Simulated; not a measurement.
# Si2W: a listed cell, distorted in several ways, part 2 of 2

A set of self-consistent runs on Si2W under moves of single atoms, further strains and shifts, swapped elements, other functionals, to map its energy surface near the listed cell.

DFT PBE, scalar-relativistic, plane waves, PAW.

## 8. Substitution of an element, cell strained: Si → Pb

input.yaml reads:

```yaml
crystal:
  lattice:
    - [-1.7866983372, 1.7866983372, 4.1210510031]
    - [1.7866983372, -1.7866983372, 4.1210510031]
    - [1.7866983372, 1.7866983372, -4.1210510031]
  atoms:
    - { symbol: Pb, position: [0.3236745314, 0.3236745314, 0.0] }
    - { symbol: Pb, position: [0.6763254686, 0.6763254686, 0.0] }
    - { symbol: W, position: [0.0, 0.0, 0.0] }
basis:
  ecutwfc: 420
kpoints:
  mp_grid: { grid: [16, 16, 16] }
hamiltonian:
  xc: pbe
scf:
  occupations: { method: gaussian, width: 0.1 }
output:
  forces: true
  stress: true
  eigenvalues: true
```

On the command line:

```
> dft run input.yaml --threads 1 --pin off --max-ram 1331MiB --backend cpu --events-out ev --progress --plain --runs-dir out
```

The log of the run:

```text
Warning: RAYON_NUM_THREADS=1 ignored (pool sized by the plan → 1); use --threads N
Engine: dft, x86_64-unknown-linux-gnu
Pseudopotentials: kind: paw
Pseudopotential: Pb, paw, valence charge 14, recommended cutoff 420 eV (normal), Pb.paw
Pseudopotential: W, paw, valence charge 14, recommended cutoff 420 eV (normal), W.paw
Functional definition: PBE
  parameter kappa = 0.804
  parameter beta = 0.06672455060314922
  exchange = pbe_x(kappa = kappa, mu = beta*pi^2/3)
  correlation = pbe_c(beta = beta)
Crystal: 3 atoms, lattice volume = 52.622 Å³
Basis set: ecut = 420 eV, 1013 PW (Γ), exchange–correlation on 72×72×72 points (8 copies of the dense FFT grid, shifted against one another)
Bands: 26, of which v1, the nominal top of the filled ones, is band 21 counted from 1 (20 counted from 0)
Symmetry: 16 space group operations
Space group: I4/mmm (ITA 139), of the structure as read, at distance tolerance 3.7e-5 Å
k-points: 349 of 4096
Non-local potential: Pb, projectors of the file, l = 0: 2, l = 1: 2, l = 2: 2, l = 3: 2
Non-local potential: W, projectors of the file, l = 0: 3, l = 1: 2, l = 2: 2, l = 3: 1
PAW form: soft (Blöchl's): semilocal exchange-correlation on the pseudo side does not see the compensation charge
PAW one-centre angular grid: Pb, 590 points (default); XC on 64 Gauss nodes
PAW one-centre angular grid: W, 590 points (default); XC on 64 Gauss nodes
Initial density: superposition of atomic densities (neutral atoms: chi_scale 0, normalization atom), corrected by the library's trained network
Initial wavefunctions: pseudopotential atomic-orbital guess
Functional: x = pbe(κ = 0.804, μ = 0.2195149727645171), c = pbe(β = 0.06672455060314922)
SCF iter   1: F=—  HF=-34192.143312 eV  |F-HF|=—  |Δ(HF+E_count)|=         —  Δρ=4.72e-3  dr2=8.08e-3  ethr=1.77e-3  ⟨swp⟩=7.4  Hψ=50102  notcnv=0
preconditioner: auto → Kerker (q_TF=auto, 2.628 Å⁻¹)  [metal: Δε(μ)=0.009 eV  Ē_g=15.701 eV  σ=0.100 eV  W_gap=0.05  n_scr=14 (ndim 8)  ℏωp=29.8 eV  f_vac=0.000  D(μ)=0.44/eV (n_scr^D=0)]
SCF iter   2: F=—  HF=-34192.141528 eV  |F-HF|=—  |Δ(HF+E_count)|=   1.78e-3  Δρ=2.79e-3  dr2=2.85e-3  ethr=1.92e-5  ⟨swp⟩=2.3  Hψ=14434  notcnv=0  defer=27
SCF iter   3: F=—  HF=-34192.141257 eV  |F-HF|=—  |Δ(HF+E_count)|=   2.72e-4  Δρ=4.03e-4  dr2=7.81e-5  ethr=6.78e-6  ⟨swp⟩=2.6  Hψ=14598  notcnv=0  defer=27
SCF iter   4: F=—  HF=-34192.141246 eV  |F-HF|=—  |Δ(HF+E_count)|=   1.10e-5  Δρ=1.08e-4  dr2=8.94e-6  ethr=1.86e-7  ⟨swp⟩=2.5  Hψ=13736  notcnv=0  defer=27
SCF iter   5: F=—  HF=-34192.141245 eV  |F-HF|=—  |Δ(HF+E_count)|=   3.91e-7  Δρ=4.25e-5  dr2=1.38e-6  ethr=2.13e-8  ⟨swp⟩=2.2  Hψ=11559  notcnv=0  defer=27
SCF iter   6: F=-34192.141245 eV  HF=-34192.141245 eV  |F-HF|=3.93e-8  |Δ(HF+E_count)|=   2.55e-7  Δρ=1.01e-5  dr2=8.57e-8  ethr=2.38e-10  ⟨swp⟩=8.7  Hψ=56946  notcnv=0
SCF 1 converged in 6 iterations: F = -34192.141245 eV  dr2 = 8.57e-8
SCF converged after 6 iterations
Free energy (F): -34192.141245 eV
Harris-Foulkes:  -34192.141245 eV  (|F-HF|=3.93e-8)
Internal energy: -34192.139092 eV  (E = F + TS)
E sigma→0 (E₀):  -34192.140168 eV
Entropy (-TS):   -0.002153 eV (-0.718 meV/atom)
Fermi energy:    21.018373 eV
--- Per-component energies (eV) ---
  E_band       = 82.546569
  E_kinetic    = 1058.268496
  E_local      = -1989.832399  (includes V_loc(G=0)·N_el)
  E_nonlocal   = 706.878286
  E_hartree    = 818.177948
  E_xc         = -713.916369
  E_vxc        = -512.168536  (∫ρ·V_xc dr)
  E_paw        = -29387.866328  (= ΣΔE_a)
  E_vpaw       = -816.952521  (= ΣTr[D̂ρ^β])
  E_aug_tail   = 0.000032  (compensation charges beyond the density's cutoff)
  E_ewald      = -4683.848757
  E_smearing   = -0.002153  (= −TS)
  E_closure    = -0.000000  (closes the sum)
  Σ components = -34192.141245   (vs F -34192.141245, Δ=0.00e0)
--- Forces (eV/Å), atoms counted from 1 ---
  atom   1  Pb     0.00000000     0.00000000     3.83980793
  atom   2  Pb     0.00000000     0.00000000    -3.83980793
  atom   3  W     -0.00000000    -0.00000000     0.00000000
  max |Σ_I F_I| component: 4.44e-16 eV/Å
--- Stress (GPa, compression-positive) ---
       41.969013       0.000000       0.000000
        0.000000      41.969013       0.000000
        0.000000      -0.000000      69.674160
  P = ⅓ Tr σ = 51.2041 GPa (512.041 kbar)
--- Band table (eV; the first three rows and the last of 349) ---
  k-point 0: bands = ["-52.7502", "-17.1583", "-17.0833", "-17.0833", "2.6877", "2.7238", "3.1223", "3.2982", "3.2982", "3.3423", "3.4768", "3.4768", "3.7017", "4.0868", "5.8744", "15.5538", "16.4979", "18.0217", "18.0217", "18.5977", "21.4112", "23.0198", "24.5097", "25.6410", "25.6410", "26.1878"]
  k-point 1: bands = ["-52.7500", "-17.1579", "-17.0858", "-17.0856", "2.6798", "2.7458", "3.0946", "3.2098", "3.3011", "3.4168", "3.4587", "3.5025", "3.7147", "4.0919", "5.9919", "15.6412", "16.0910", "17.8638", "18.5630", "18.6244", "21.1765", "22.6062", "24.2448", "24.9817", "25.6103", "25.6351"]
  k-point 2: bands = ["-52.7497", "-17.1565", "-17.0927", "-17.0920", "2.6513", "2.8084", "3.0535", "3.1041", "3.3108", "3.4205", "3.4845", "3.5384", "3.7379", "4.1043", "6.3495", "15.4690", "15.8747", "17.4314", "18.7122", "19.4670", "20.3987", "21.9336", "23.6427", "24.8448", "25.1098", "25.5641"]
  k-point 348: bands = ["-52.7499", "-17.1664", "-17.0819", "-17.0819", "2.6609", "2.6672", "2.7340", "3.0877", "3.0877", "3.5881", "3.6792", "3.6792", "3.7623", "4.0358", "7.8479", "10.4138", "18.6321", "18.6454", "19.6744", "19.6744", "20.5713", "20.5713", "21.3333", "23.8352", "26.9539", "28.2024"]
```

Run time: 58 s. Hardware: 1 thread of an x86-64 CPU, shared host.

The SCF converged, but the job hit its time limit in the analysis after it, so its record is incomplete and it isn't used below.

## 9. All points side by side

This closing draws on all 2 parts.

| step | case | energy (meV/atom) | pressure (GPa) | largest force (eV/Å) | gap on the mesh (eV) |
| --- | --- | --- | --- | --- | --- |
| 2 | one atom moved | +0.0 | 2.1 | 0.79 | 0.00 |
| 3 | another functional, on a distorted cell: LDA | n/a | -27.0 | 0.54 | 0.00 |
| 5 | one element swapped, cell strained: W → Mo | n/a | 42.8 | 0.05 | 0.00 |
| 6 | a distortion that keeps the symmetry | +556.7* | -1.5 | 4.72 | 0.00 |
| 8 | substitution of an element, cell strained: Si → Pb | timeout |  |  |  |

Energies are counted from step 2, with the smearing taken to zero; a star marks another k mesh, which can shift energies by itself, so starred rows don't rank against the others. Other atoms or functionals have another zero of energy (n/a). A gap of 0.00 means none on the mesh at this level.

In words: Among the distorted cells of the listed formula and level the largest force, 4.72 eV/Å, comes in step 6, shared by 2 atoms. The distorted cells of the listed formula and level show no gap on the mesh. Spin-orbit coupling is left out for W.
